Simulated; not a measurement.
# Lu3AlHg: what a guessed cell relaxes into, part 2 of 3

Where does this trial cell of Lu3AlHg go when cell and atoms are let free?

DFT PBE, scalar-relativistic, plane waves, PAW.

## 3. Coarse relaxation

File input.yaml:

```yaml
crystal:
  lattice:
    - [4.59876742, 0.0, 0.0]
    - [0.0, 4.59876742, 0.0]
    - [0.0, 0.0, 4.59876742]
  atoms:
    - { symbol: Lu, position: [0.5, 0.5, 0.0] }
    - { symbol: Lu, position: [0.5, 0.0, 0.5] }
    - { symbol: Lu, position: [0.0, 0.5, 0.5] }
    - { symbol: Al, position: [0.5, 0.5, 0.5] }
    - { symbol: Hg, position: [0.0, 0.0, 0.0] }
basis:
  ecutwfc: 420
kpoints:
  mp_grid: { grid: [4, 4, 4] }
hamiltonian:
  xc: pbe
scf:
  occupations: { method: gaussian, width: 0.1 }
  lower_state_search: "off"
output:
  forces: true
  stress: true
  eigenvalues: true
relax:
  adjacent_minimum: "off"
  f_tol: 0.04
  max_steps: 70
  cell: { stress_tol: 0.4 }
```

On the command line:

```console
$ dft run input.yaml --threads 1 --pin off --max-ram 2048MiB --backend cpu --events-out ev --progress --plain --runs-dir out
```

Standard output:

```text
Warning: RAYON_NUM_THREADS=1 ignored (pool sized by the plan → 1); use --threads N
Engine: dft, aarch64-unknown-linux-gnu
Pseudopotentials: kind: paw
Pseudopotential: Lu, paw, valence charge 25, recommended cutoff 420 eV (normal), Lu.paw
Pseudopotential: Al, paw, valence charge 3, recommended cutoff 420 eV (normal), Al.paw
Pseudopotential: Hg, paw, valence charge 20, recommended cutoff 420 eV (normal), Hg.paw
Functional definition: PBE
  parameter kappa = 0.804
  parameter beta = 0.06672455060314922
  exchange = pbe_x(kappa = kappa, mu = beta*pi^2/3)
  correlation = pbe_c(beta = beta)
Crystal: 5 atoms, lattice volume = 97.258 Å³
Basis set: ecut = 420 eV, 1935 PW (Γ), exchange–correlation on 64×64×64 points (8 copies of the dense FFT grid, shifted against one another)
Bands: 59, of which v1, the nominal top of the filled ones, is band 49 counted from 1 (48 counted from 0)
Symmetry: 48 space group operations
Space group: Pm-3m (ITA 221), of the structure as read, at distance tolerance 4.6e-5 Å
k-points: 10 of 64
Non-local potential: Lu, projectors of the file, l = 0: 3, l = 1: 2, l = 2: 2, l = 3: 3
Non-local potential: Al, projectors of the file, l = 0: 2, l = 1: 2, l = 2: 1
Non-local potential: Hg, projectors of the file, l = 0: 3, l = 1: 2, l = 2: 2, l = 3: 1
PAW form: soft (Blöchl's): semilocal exchange-correlation on the pseudo side does not see the compensation charge
PAW one-centre angular grid: Lu, 590 points (default); XC on 64 Gauss nodes
PAW one-centre angular grid: Al, 110 points (default); XC on 64 Gauss nodes
PAW one-centre angular grid: Hg, 590 points (default); XC on 64 Gauss nodes
Initial density: superposition of atomic densities (neutral atoms: chi_scale 0, normalization atom), corrected by the library's trained network
Initial wavefunctions: pseudopotential atomic-orbital guess
Functional: x = pbe(κ = 0.804, μ = 0.2195149727645171), c = pbe(β = 0.06672455060314922)
SCF iter   1: F=—  HF=-58541.736651 eV  |F-HF|=—  |Δ(HF+E_count)|=         —  Δρ=5.81e-3  dr2=4.12e-2  ethr=1.77e-3  ⟨swp⟩=7.3  Hψ=2729  notcnv=0  defer=3
preconditioner: auto → Kerker (q_TF=auto, 2.732 Å⁻¹)  [metal: Δε(μ)=0.072 eV  Ē_g=12.172 eV  σ=0.100 eV  W_gap=0.36  n_scr=26 (ndim 8)  ℏωp=34.5 eV  f_vac=0.000  D(μ)=5.22/eV (n_scr^D=56)]
SCF iter   2: F=—  HF=-58541.726622 eV  |F-HF|=—  |Δ(HF+E_count)|=   1.00e-2  Δρ=3.32e-3  dr2=1.41e-2  ethr=4.21e-5  ⟨swp⟩=2.2  Hψ=1201  notcnv=0  defer=8
SCF iter   3: F=—  HF=-58541.724454 eV  |F-HF|=—  |Δ(HF+E_count)|=   2.17e-3  Δρ=1.24e-3  dr2=1.02e-3  ethr=1.44e-5  ⟨swp⟩=2.1  Hψ=981  notcnv=0  defer=8
SCF iter   4: F=—  HF=-58541.724398 eV  |F-HF|=—  |Δ(HF+E_count)|=   5.57e-5  Δρ=8.32e-4  dr2=7.39e-4  ethr=1.04e-6  ⟨swp⟩=3.2  Hψ=1480  notcnv=0  defer=14
SCF iter   5: F=—  HF=-58541.723767 eV  |F-HF|=—  |Δ(HF+E_count)|=   6.31e-4  Δρ=2.45e-4  dr2=6.50e-5  ethr=7.55e-7  ⟨swp⟩=3.4  Hψ=1329  notcnv=0  defer=14
SCF iter   6: F=—  HF=-58541.723584 eV  |F-HF|=—  |Δ(HF+E_count)|=   1.84e-4  Δρ=1.15e-4  dr2=1.15e-5  ethr=6.64e-8  ⟨swp⟩=2.3  Hψ=1090  notcnv=0  defer=14
SCF iter   7: F=—  HF=-58541.723583 eV  |F-HF|=—  |Δ(HF+E_count)|=   8.03e-7  Δρ=3.10e-5  dr2=1.18e-6  ethr=1.18e-8  ⟨swp⟩=2.2  Hψ=1064  notcnv=0  defer=14
SCF iter   8: F=—  HF=-58541.723583 eV  |F-HF|=—  |Δ(HF+E_count)|=   8.24e-8  Δρ=1.35e-5  dr2=1.46e-7  ethr=1.21e-9  ⟨swp⟩=2.7  Hψ=1055  notcnv=0  defer=14
SCF iter   9: F=-58541.723583 eV  HF=-58541.723583 eV  |F-HF|=1.40e-8  |Δ(HF+E_count)|=   6.54e-8  Δρ=5.01e-6  dr2=2.15e-8  ethr=1.02e-10  ⟨swp⟩=14.3  Hψ=4019  notcnv=0
SCF 1 converged in 9 iterations: F = -58541.723583 eV  dr2 = 2.15e-8
relax step   1: F+E_penalty+E_count = -58541.72358282 eV  Δ(F+E_penalty+E_count) = +0.000e0 eV  max|allowed force component| = 1.015e-28 eV/Å  Δτ_max = 0.0000 Å  P = +39.224 GPa  Ω = 97.258 Å³  (9 SCF iters, dr2 threshold 1.00e-7 eV, accepted)
Crystal: 5 atoms, lattice volume = 112.186 Å³
Basis set: ecut = 420 eV, 2109 PW (Γ), exchange–correlation on 64×64×64 points (8 copies of the dense FFT grid, shifted against one another)
Initial density: handed on by an earlier stage of this run
Initial wavefunctions: those handed on with the density
iter 1 solved again at ethr=2.08e-3 eV; its pass at ethr=3.10e-3 eV (dr2=2.04e0 eV) is discarded
SCF iter   1: F=—  HF=-58544.937492 eV  |F-HF|=—  |Δ(HF+E_count)|=         —  Δρ=2.23e-2  dr2=2.05e0  ethr=2.08e-3  ⟨swp⟩=1.5  Hψ=4493  notcnv=0
preconditioner: auto → Kerker (q_TF=auto, 2.668 Å⁻¹)  [metal: Δε(μ)=0.028 eV  Ē_g=12.083 eV  σ=0.100 eV  W_gap=0.16  n_scr=32 (ndim 8)  ℏωp=32.1 eV  f_vac=0.000  D(μ)=5.17/eV (n_scr^D=32)]
SCF iter   2: F=—  HF=-58544.590368 eV  |F-HF|=—  |Δ(HF+E_count)|=   3.47e-1  Δρ=1.33e-2  dr2=8.79e-1  ethr=2.08e-3  ⟨swp⟩=3.3  Hψ=854  notcnv=0
preconditioner: auto → Resta (q_TF=auto, 2.668 Å⁻¹)  ε∞=8.3  [insulator: Δε(μ)=0.108 eV  Ē_g=11.914 eV  σ=0.100 eV  W_gap=0.55  n_scr=32 (ndim 8)  ℏωp=32.1 eV  f_vac=0.000  D(μ)=4.09/eV (n_scr^D=26)  ε∞_Penn≈8.3]
SCF iter   3: F=—  HF=-58544.575679 eV  |F-HF|=—  |Δ(HF+E_count)|=   1.47e-2  Δρ=1.16e-2  dr2=1.04e-1  ethr=8.97e-4  ⟨swp⟩=4.4  Hψ=1557  notcnv=0  defer=34
SCF iter   4: F=—  HF=-58544.406753 eV  |F-HF|=—  |Δ(HF+E_count)|=   1.69e-1  Δρ=5.78e-3  dr2=3.06e-2  ethr=1.06e-4  ⟨swp⟩=3.7  Hψ=1829  notcnv=0  defer=34
SCF iter   5: F=—  HF=-58544.401754 eV  |F-HF|=—  |Δ(HF+E_count)|=   5.00e-3  Δρ=3.75e-3  dr2=2.13e-2  ethr=3.12e-5  ⟨swp⟩=3.1  Hψ=1366  notcnv=0  defer=30
SCF iter   6: F=—  HF=-58544.396773 eV  |F-HF|=—  |Δ(HF+E_count)|=   4.98e-3  Δρ=9.95e-4  dr2=1.47e-3  ethr=2.17e-5  ⟨swp⟩=2.6  Hψ=1134  notcnv=0  defer=30
SCF iter   7: F=—  HF=-58544.396723 eV  |F-HF|=—  |Δ(HF+E_count)|=   4.95e-5  Δρ=4.69e-4  dr2=2.60e-4  ethr=1.50e-6  ⟨swp⟩=2.8  Hψ=1235  notcnv=0  defer=30
SCF iter   8: F=—  HF=-58544.396561 eV  |F-HF|=—  |Δ(HF+E_count)|=   1.62e-4  Δρ=1.38e-4  dr2=2.79e-5  ethr=2.65e-7  ⟨swp⟩=2.7  Hψ=1122  notcnv=0  defer=30
SCF iter   9: F=—  HF=-58544.396556 eV  |F-HF|=—  |Δ(HF+E_count)|=   5.42e-6  Δρ=2.18e-5  dr2=6.88e-7  ethr=2.84e-8  ⟨swp⟩=3.0  Hψ=1426  notcnv=0  defer=30
SCF iter  10: F=-58544.396556 eV  HF=-58544.396556 eV  |F-HF|=8.95e-9  |Δ(HF+E_count)|=   2.59e-7  Δρ=4.77e-6  dr2=2.05e-8  ethr=5.10e-10  ⟨swp⟩=15.6  Hψ=4161  notcnv=0
SCF 2 converged in 10 iterations: F = -58544.396556 eV  dr2 = 2.05e-8
relax step   2: F+E_penalty+E_count = -58544.39655558 eV  Δ(F+E_penalty+E_count) = -2.673e0 eV  max|allowed force component| = 5.005e-29 eV/Å  Δτ_max = 0.0000 Å  P = +20.182 GPa  Ω = 112.186 Å³  energy of the carried Pulay correction = -6.646e-3 eV  (10 SCF iters, dr2 threshold 5.00e-7 eV, accepted)
Crystal: 5 atoms, lattice volume = 128.569 Å³
Basis set: ecut = 420 eV, 2517 PW (Γ), exchange–correlation on 64×64×64 points (8 copies of the dense FFT grid, shifted against one another)
iter 1 solved again at ethr=1.80e-3 eV; its pass at ethr=3.10e-3 eV (dr2=1.76e0 eV) is discarded
SCF iter   1: F=—  HF=-58546.215503 eV  |F-HF|=—  |Δ(HF+E_count)|=         —  Δρ=1.81e-2  dr2=1.77e0  ethr=1.80e-3  ⟨swp⟩=1.6  Hψ=4228  notcnv=0
preconditioner: auto → Kerker (q_TF=auto, 2.608 Å⁻¹)  [metal: Δε(μ)=0.037 eV  Ē_g=11.896 eV  σ=0.100 eV  W_gap=0.21  n_scr=32 (ndim 8)  ℏωp=30.0 eV  f_vac=0.000  D(μ)=8.04/eV (n_scr^D=80)]
SCF iter   2: F=—  HF=-58545.938213 eV  |F-HF|=—  |Δ(HF+E_count)|=   2.77e-1  Δρ=1.04e-2  dr2=6.60e-1  ethr=1.80e-3  ⟨swp⟩=2.7  Hψ=776  notcnv=0
SCF iter   3: F=—  HF=-58545.850885 eV  |F-HF|=—  |Δ(HF+E_count)|=   8.73e-2  Δρ=5.70e-3  dr2=2.88e-2  ethr=6.74e-4  ⟨swp⟩=3.6  Hψ=1281  notcnv=0  defer=24
SCF iter   4: F=—  HF=-58545.822288 eV  |F-HF|=—  |Δ(HF+E_count)|=   2.86e-2  Δρ=3.66e-3  dr2=1.36e-2  ethr=2.94e-5  ⟨swp⟩=3.0  Hψ=1594  notcnv=0  defer=24
SCF iter   5: F=—  HF=-58545.819479 eV  |F-HF|=—  |Δ(HF+E_count)|=   2.81e-3  Δρ=2.25e-3  dr2=1.00e-2  ethr=1.39e-5  ⟨swp⟩=3.0  Hψ=1469  notcnv=0  defer=24
SCF iter   6: F=—  HF=-58545.817243 eV  |F-HF|=—  |Δ(HF+E_count)|=   2.24e-3  Δρ=8.79e-4  dr2=1.57e-3  ethr=1.03e-5  ⟨swp⟩=2.6  Hψ=1023  notcnv=0  defer=24
SCF iter   7: F=—  HF=-58545.817009 eV  |F-HF|=—  |Δ(HF+E_count)|=   2.35e-4  Δρ=1.23e-4  dr2=2.69e-5  ethr=1.60e-6  ⟨swp⟩=2.9  Hψ=1306  notcnv=0  defer=25
SCF iter   8: F=—  HF=-58545.817406 eV  |F-HF|=—  |Δ(HF+E_count)|=   3.97e-4  Δρ=5.98e-5  dr2=4.72e-6  ethr=2.75e-8  ⟨swp⟩=3.0  Hψ=1478  notcnv=0  defer=25
SCF iter   9: F=—  HF=-58545.817405 eV  |F-HF|=—  |Δ(HF+E_count)|=   2.49e-7  Δρ=3.40e-5  dr2=1.70e-6  ethr=4.81e-9  ⟨swp⟩=3.2  Hψ=1513  notcnv=0  defer=25
SCF iter  10: F=-58545.817405 eV  HF=-58545.817405 eV  |F-HF|=8.80e-8  |Δ(HF+E_count)|=   4.30e-7  Δρ=7.72e-6  dr2=9.84e-8  ethr=5.10e-10  ⟨swp⟩=12.5  Hψ=4262  notcnv=0
SCF 3 converged in 10 iterations: F = -58545.817405 eV  dr2 = 9.84e-8
relax step   3: F+E_penalty+E_count = -58545.81740486 eV  Δ(F+E_penalty+E_count) = -1.421e0 eV  max|allowed force component| = 4.845e-29 eV/Å  Δτ_max = 0.0000 Å  P = +8.827 GPa  Ω = 128.569 Å³  energy of the carried Pulay correction = -1.294e-2 eV  (10 SCF iters, dr2 threshold 5.00e-7 eV, accepted)
[... 14 lines left out ...]
relax step   4: F+E_penalty+E_count = -58546.34666280 eV  Δ(F+E_penalty+E_count) = -5.293e-1 eV  max|allowed force component| = 4.683e-29 eV/Å  Δτ_max = 0.0000 Å  P = +1.923 GPa  Ω = 144.973 Å³  energy of the carried Pulay correction = -1.840e-2 eV  (9 SCF iters, dr2 threshold 5.00e-7 eV, accepted)
[... 13 lines left out ...]
relax step   5: F+E_penalty+E_count = -58546.37503325 eV  Δ(F+E_penalty+E_count) = -2.837e-2 eV  max|allowed force component| = 2.883e-29 eV/Å  Δτ_max = 0.0000 Å  P = -0.121 GPa  Ω = 150.307 Å³  energy of the carried Pulay correction = -2.003e-2 eV  (8 SCF iters, dr2 threshold 5.00e-7 eV, accepted)
[... 13 lines left out ...]
relax step   6: F+E_penalty+E_count = -58546.50500587 eV  Δ(F+E_penalty+E_count) = -1.300e-1 eV  max|allowed force component| = 6.538e-29 eV/Å  Δτ_max = 0.0000 Å  P = +1.281 GPa  Ω = 150.307 Å³  stress off target by 1.28e0 GPa  SCF on the basis re-selected at this cell (its energy is not comparable with the rows above)  (8 SCF iters)
[... 14 lines left out ...]
relax step   7: F+E_penalty+E_count = -58546.52134314 eV  Δ(F+E_penalty+E_count) = -1.634e-2 eV  max|allowed force component| = 3.810e-29 eV/Å  Δτ_max = 0.0000 Å  P = +0.323 GPa  Ω = 153.795 Å³  energy of the carried Pulay correction = -9.822e-4 eV  (8 SCF iters, dr2 threshold 5.00e-7 eV, accepted)
iter 1 solved again at ethr=6.50e-8 eV; its pass at ethr=3.10e-3 eV (dr2=6.37e-5 eV) is discarded
SCF iter   1: F=—  HF=-58546.522264 eV  |F-HF|=—  |Δ(HF+E_count)|=         —  Δρ=9.11e-5  dr2=7.19e-7  ethr=6.50e-8  ⟨swp⟩=4.9  Hψ=5140  notcnv=0
preconditioner: auto → Kerker (q_TF=auto, 2.531 Å⁻¹)  [metal: Δε(μ)=0.024 eV  Ē_g=11.728 eV  σ=0.100 eV  W_gap=0.14  n_scr=32 (ndim 8)  ℏωp=27.4 eV  f_vac=0.000  D(μ)=10.55/eV (n_scr^D=122)]
SCF iter   2: F=—  HF=-58546.522215 eV  |F-HF|=—  |Δ(HF+E_count)|=   4.89e-5  Δρ=4.66e-5  dr2=2.28e-7  ethr=7.33e-10  ⟨swp⟩=3.2  Hψ=1451  notcnv=0
SCF iter   3: F=—  HF=-58546.522231 eV  |F-HF|=—  |Δ(HF+E_count)|=   1.65e-5  Δρ=2.59e-5  dr2=8.53e-8  ethr=2.33e-10  ⟨swp⟩=3.4  Hψ=1369  notcnv=0
SCF iter   4: F=—  HF=-58546.522238 eV  |F-HF|=—  |Δ(HF+E_count)|=   6.89e-6  Δρ=2.90e-6  dr2=1.60e-8  ethr=8.70e-11  ⟨swp⟩=2.2  Hψ=1070  notcnv=0
SCF iter   5: F=-58546.522238 eV  HF=-58546.522238 eV  |F-HF|=7.26e-9  |Δ(HF+E_count)|=  1.96e-10  Δρ=1.23e-6  dr2=2.88e-9  ethr=3.27e-12  ⟨swp⟩=7.4  Hψ=3627  notcnv=0
SCF 8 converged in 5 iterations: F = -58546.522238 eV  dr2 = 2.88e-9
relax step   8: F+E_penalty+E_count = -58546.52223831 eV  Δ(F+E_penalty+E_count) = -8.952e-4 eV  max|allowed force component| = 2.758e-29 eV/Å  Δτ_max = 0.0000 Å  P = +0.322 GPa  Ω = 153.795 Å³  stress off target by 3.22e-1 GPa  SCF on the basis re-selected at this cell (its energy is not comparable with the rows above)  (5 SCF iters)
basis re-selected at this cell: Δ(F+E_penalty+E_count) = -8.952e-4 eV, ΔP = -0.000 GPa vs the last step (what re-selecting the basis moved, of the pressure what is left beyond the Pulay correction that the steps carried, after the strain that the cell walked since its last selection, with what the two solves' SCF thresholds leave and, on support functions, any second-order correction that the steps lacked; it is no measure of the basis error at this ecutwfc). This SCF's stress stands 3.22e-1 GPa from its target on what of the cell is left free (relax.cell.stress_tol is 4.00e-1 GPa) and its largest allowed force component is 2.76e-29 eV/Å (relax.f_tol is 4.00e-2 eV/Å): within both
SCF converged after 5 iterations
Free energy (F): -58546.522238 eV
Harris-Foulkes:  -58546.522238 eV  (|F-HF|=7.26e-9)
Internal energy: -58546.469504 eV  (E = F + TS)
E sigma→0 (E₀):  -58546.495871 eV
Entropy (-TS):   -0.052734 eV (-10.547 meV/atom)
Fermi energy:    10.244844 eV
--- Per-component energies (eV) ---
  E_band       = -753.354066
  E_kinetic    = 1872.709318
  E_local      = -25223.632409  (includes V_loc(G=0)·N_el)
  E_nonlocal   = 1813.764999
  E_hartree    = 10614.662877
  E_xc         = -910.195710
  E_vxc        = -1059.799080  (∫ρ·V_xc dr)
  E_paw        = -32534.051978  (= ΣΔE_a)
  E_vpaw       = 614.272469  (= ΣTr[D̂ρ^β])
  E_aug_tail   = 0.001037  (compensation charges beyond the density's cutoff)
  E_ewald      = -14179.727636
  E_smearing   = -0.052734  (= −TS)
  E_closure    = 0.000000  (closes the sum)
  Σ components = -58546.522238   (vs F -58546.522238, Δ=0.00e0)
--- Forces (eV/Å), atoms counted from 1 ---
  atom   1  Lu    -0.00000000     0.00000000     0.00000000
  atom   2  Lu    -0.00000000    -0.00000000     0.00000000
  atom   3  Lu    -0.00000000    -0.00000000     0.00000000
  atom   4  Al     0.00000000     0.00000000     0.00000000
  atom   5  Hg     0.00000000     0.00000000     0.00000000
  max |Σ_I F_I| component: 2.81e-29 eV/Å
--- Stress (GPa, compression-positive) ---
        0.322170      -0.000000      -0.000000
       -0.000000       0.322170      -0.000000
       -0.000000      -0.000000       0.322170
  P = ⅓ Tr σ = 0.3222 GPa (3.222 kbar)
--- Band table (eV; the first three rows and the last of 10) ---
  k-point 0: bands = ["-104.2670", "-52.6882", "-52.6882", "-52.6882", "-46.3868", "-46.3790", "-46.3790", "-17.1211", "-17.1211", "-17.1211", "-17.0712", "-17.0712", "-17.0712", "-16.9483", "-16.9483", "-16.9483", "3.2597", "3.9044", "3.9044", "3.9376", "3.9376", "3.9376", "4.8357", "4.8357", "4.8357", "4.8474", "4.8474", "4.8474", "4.8732", "4.8797", "4.8797", "4.8797", "4.8879", "4.8879", "4.8879", "4.9082", "4.9082", "4.9114", "4.9114", "4.9114", "4.9219", "4.9219", "4.9219", "5.9117", "10.0891", "10.0891", "10.1052", "10.1052", "10.1052", "10.1834", "10.1834", "10.1834", "12.3699", "13.2298", "13.2298", "13.4585", "13.4585", "13.4585", "13.7600"]
  k-point 1: bands = ["-104.2670", "-52.6882", "-52.6882", "-52.6882", "-46.3858", "-46.3800", "-46.3790", "-17.1120", "-17.1120", "-17.1084", "-17.0742", "-17.0742", "-17.0718", "-16.9651", "-16.9545", "-16.9545", "3.6168", "3.9161", "3.9302", "3.9395", "3.9402", "3.9402", "4.8355", "4.8385", "4.8385", "4.8470", "4.8470", "4.8477", "4.8782", "4.8785", "4.8837", "4.8837", "4.8880", "4.8890", "4.8890", "4.9036", "4.9076", "4.9082", "4.9106", "4.9106", "4.9182", "4.9182", "4.9198", "5.9308", "8.5709", "9.9488", "9.9488", "10.2013", "10.2013", "10.2600", "10.4340", "10.5048", "11.4694", "13.0261", "13.0261", "13.1558", "13.1781", "13.2056", "13.8997"]
  k-point 2: bands = ["-104.2670", "-52.6882", "-52.6882", "-52.6882", "-46.3842", "-46.3816", "-46.3790", "-17.0991", "-17.0991", "-17.0917", "-17.0807", "-17.0807", "-17.0723", "-16.9857", "-16.9612", "-16.9612", "3.9277", "3.9415", "3.9429", "3.9429", "3.9490", "4.1925", "4.8337", "4.8425", "4.8425", "4.8453", "4.8453", "4.8480", "4.8790", "4.8851", "4.8851", "4.8869", "4.8881", "4.8951", "4.8963", "4.8963", "4.9059", "4.9059", "4.9081", "4.9150", "4.9150", "4.9177", "4.9338", "5.5381", "8.6566", "8.8718", "9.8551", "9.8551", "10.1552", "10.1552", "10.3468", "11.4112", "12.1369", "12.2160", "12.5936", "12.9104", "12.9273", "12.9273", "13.3530"]
  k-point 9: bands = ["-104.2670", "-52.6882", "-52.6882", "-52.6882", "-46.3815", "-46.3815", "-46.3815", "-17.1340", "-17.1340", "-17.1340", "-17.1141", "-17.0291", "-17.0291", "-17.0291", "-16.9197", "-16.9197", "3.8839", "3.8839", "3.8839", "3.9921", "3.9921", "4.7846", "4.8354", "4.8354", "4.8354", "4.8492", "4.8492", "4.8492", "4.8774", "4.8774", "4.8783", "4.8783", "4.8783", "4.9015", "4.9015", "4.9015", "4.9158", "4.9158", "4.9180", "4.9304", "4.9304", "4.9304", "6.3114", "6.4105", "7.3098", "7.3098", "7.3098", "9.9034", "9.9034", "9.9034", "12.1333", "12.1333", "12.1333", "12.1391", "12.1391", "12.1391", "13.5295", "13.9974", "13.9974"]
--- Relaxed structure (6 steps of the walk, 6 accepted, 2 SCFs on fresh bases) ---
  F+E_penalty+E_count = -58546.52223831 eV   max|allowed force component| = 2.758e-29 eV/Å   (the final SCF, on the basis selected at the relaxed cell)
  cell:  # Å, volume = 153.7951 Å³
    - [5.357730479504043, -1.796782298376894e-33, -2.5679065925163143e-34]
    - [-6.41901416490626e-33, 5.357730479504043, 2.2469182684517744e-34]
    - [-7.703719777548942e-34, 2.2469182684517744e-34, 5.357730479504043]
  atoms:
    - { symbol: Lu, position: [0.5, 0.5, 1.090605830667629e-37] }
    - { symbol: Lu, position: [0.5, 1.0565244155544409e-38, 0.5] }
    - { symbol: Lu, position: [7.4433847982433185e-37, 0.5, 0.5] }
    - { symbol: Al, position: [0.5, 0.5, 0.5] }
    - { symbol: Hg, position: [-1.908560211046492e-38, 6.509553575225489e-38, -1.6359087465251645e-37] }
```

Run time: 53 s. Hardware: 1 thread of Arm Neoverse V1, shared host; peak memory 0.43 GiB.

The steps of the relaxation:

| step | E - E(step 1) (eV/cell) | largest force component (eV/Å) | pressure (GPa) | volume (Å³) |
| --- | --- | --- | --- | --- |
| 1 | 0.0000 | 0.0000 | 39.22 | 97.26 |
| 2 | -2.6730 | 0.0000 | 20.18 | 112.19 |
| 3 | -4.0938 | 0.0000 | 8.83 | 128.57 |
| 4 | -4.6231 | 0.0000 | 1.92 | 144.97 |
| 5 | -4.6514 | 0.0000 | -0.12 | 150.31 |
| 6 | -4.7814 | 0.0000 | 1.28 | 150.31 |
| 7 | -4.7978 | 0.0000 | 0.32 | 153.80 |
| 8 | -4.7987 | 0.0000 | 0.32 | 153.80 |

Step 1 is the start. Steps 6, 8 each repeat the geometry before them on a plane-wave basis chosen anew, so the energy can jump there without any move.

|  | before | after | change |
| --- | --- | --- | --- |
| a (Å) | 4.599 | 5.358 | +16.5 % |
| b (Å) | 4.599 | 5.358 | +16.5 % |
| c (Å) | 4.599 | 5.358 | +16.5 % |
| volume (Å³/atom) | 19.45 | 30.76 | +58.1 % |
| shortest distance (Å) | 2.299 | 2.679 | +16.5 % |
| space group (0.01 Å) | Pm-3m | Pm-3m | same |

The run keeps the 48 symmetry operations of the start, so it could not have lowered the symmetry.

(Part 2 of 3 ends here.)
